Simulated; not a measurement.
Ti2Rh under changes of volume

One of the cells (15.239 Å³/atom); the others are scaled copies at fixed shape and fractional positions:

```
Rh Ti
1.0
    -1.52600    1.52600    4.90797
     1.52600   -1.52600    4.90797
     1.52600    1.52600   -4.90797
Rh Ti
1 2
Direct
  0.00000 0.00000 0.00000
  0.33842 0.33842 0.00000
  0.66158 0.66158 0.00000
```

The cell comes from a database or a generator and needn't be the stable form of this composition.

| Quantity | Value |
| --- | --- |
| Program | unnamed code |
| Functional | LDA |
| Potentials or basis | built-in PAW |
| Cutoff | 420 eV (not typed: the program's choice for these potentials) |
| k mesh | 12 × 12 × 12 |
| Occupations | fermi-dirac, width 0.05 eV |
| Spin | no spin polarisation |

```tsv
volume (Å³/atom)	energy over the lowest point (meV/atom)	pressure (GPa)	largest force (eV/Å)
14.324	0.00	1.6	0.178
14.629	0.96	-2.5	0.092
14.934	9.21	-6.1	0.015
15.239	24.00	-9.3	0.053
15.543	44.64	-12.2	0.115
15.848	70.52	-14.8	0.171
16.153	?	?	?
```

What does the run at 16.153 Å³/atom give?

Energy over the lowest point 101.07 meV/atom; pressure -17.2 GPa; largest force 0.221 eV/Å.

Worked out: A Birch-Murnaghan fit of order 3 (a polynomial in V^(-2/3)) to the other rows has its minimum at 14.44 Å³/atom with B0 = V·E''(V) = 195 GPa and B' = 4.3 at fixed shape and positions, which overstates the stiffness. It gives 101.14 meV/atom at 16.153 Å³/atom, against the run's 101.07, and -dE/dV = -17.2 GPa, against -17.2.

Energies are extrapolated to zero smearing.

Caveats: the PAW data sets come from PBE, with cores solved anew for the run's functional, which leaves a small shift of forces and pressure.

Time and hardware: 7 timed runs behind this (LDA single point; inputs of 3 atoms) took 8.2 to 13 s of wall time each (median 8.8 s), on 2 threads of Intel Xeon at 2.5 GHz (Skylake/Cascade Lake). Launch command: `dft run input.yaml --threads 2 --pin off --max-ram 5632MiB --backend cpu --events-out ev --progress --plain --runs-dir out`. The hosts were shared, so the times are rough. The program was a development build.
